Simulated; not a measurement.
## RuRh: equation of state with LDA

Crystal: RuRh.

```
CELL_PARAMETERS angstrom
2.70942 0.00000 0.00000
-1.35471 2.34642 0.00000
0.00000 0.00000 4.29837
ATOMIC_POSITIONS crystal
Rh 0.66667 0.33333 0.00000
Ru 0.00000 0.00000 0.50000
```

The cell comes from a database or a generator and needn't be the stable form of this composition.

```yaml
Program: an electronic-structure code
Task: equation of state
Functional: LDA
Potentials_or_basis: built-in PAW
Cutoff: 420 eV
Density_cutoff: 1680 eV
k_mesh: 11 × 11 × 6
Occupations: fermi-dirac, width 0.05 eV
Spin: no spin polarisation
```

The equilibrium volume is 13.15 Å³/atom. The bulk modulus at fixed shape and positions is 344 GPa. The pressure derivative of the bulk modulus is 5.0.

Energy against volume, from the lowest point:
```csv
volume (Å³/atom),energy (meV/atom)
12.843,8.00
13.117,0.00
13.390,4.37
13.663,19.68
13.937,44.67
14.210,78.17
14.483,119.18
```


Caveat: the cell was scaled at fixed shape and fractional positions, which overstates the stiffness of a crystal with free parameters, most of all of layers and chains.

Cost: a run of the LDA equation of state behind this (2 atoms in its input) needed 22 s on one thread of Intel Xeon at 2.3 GHz. The host was shared, and the program was a development build.
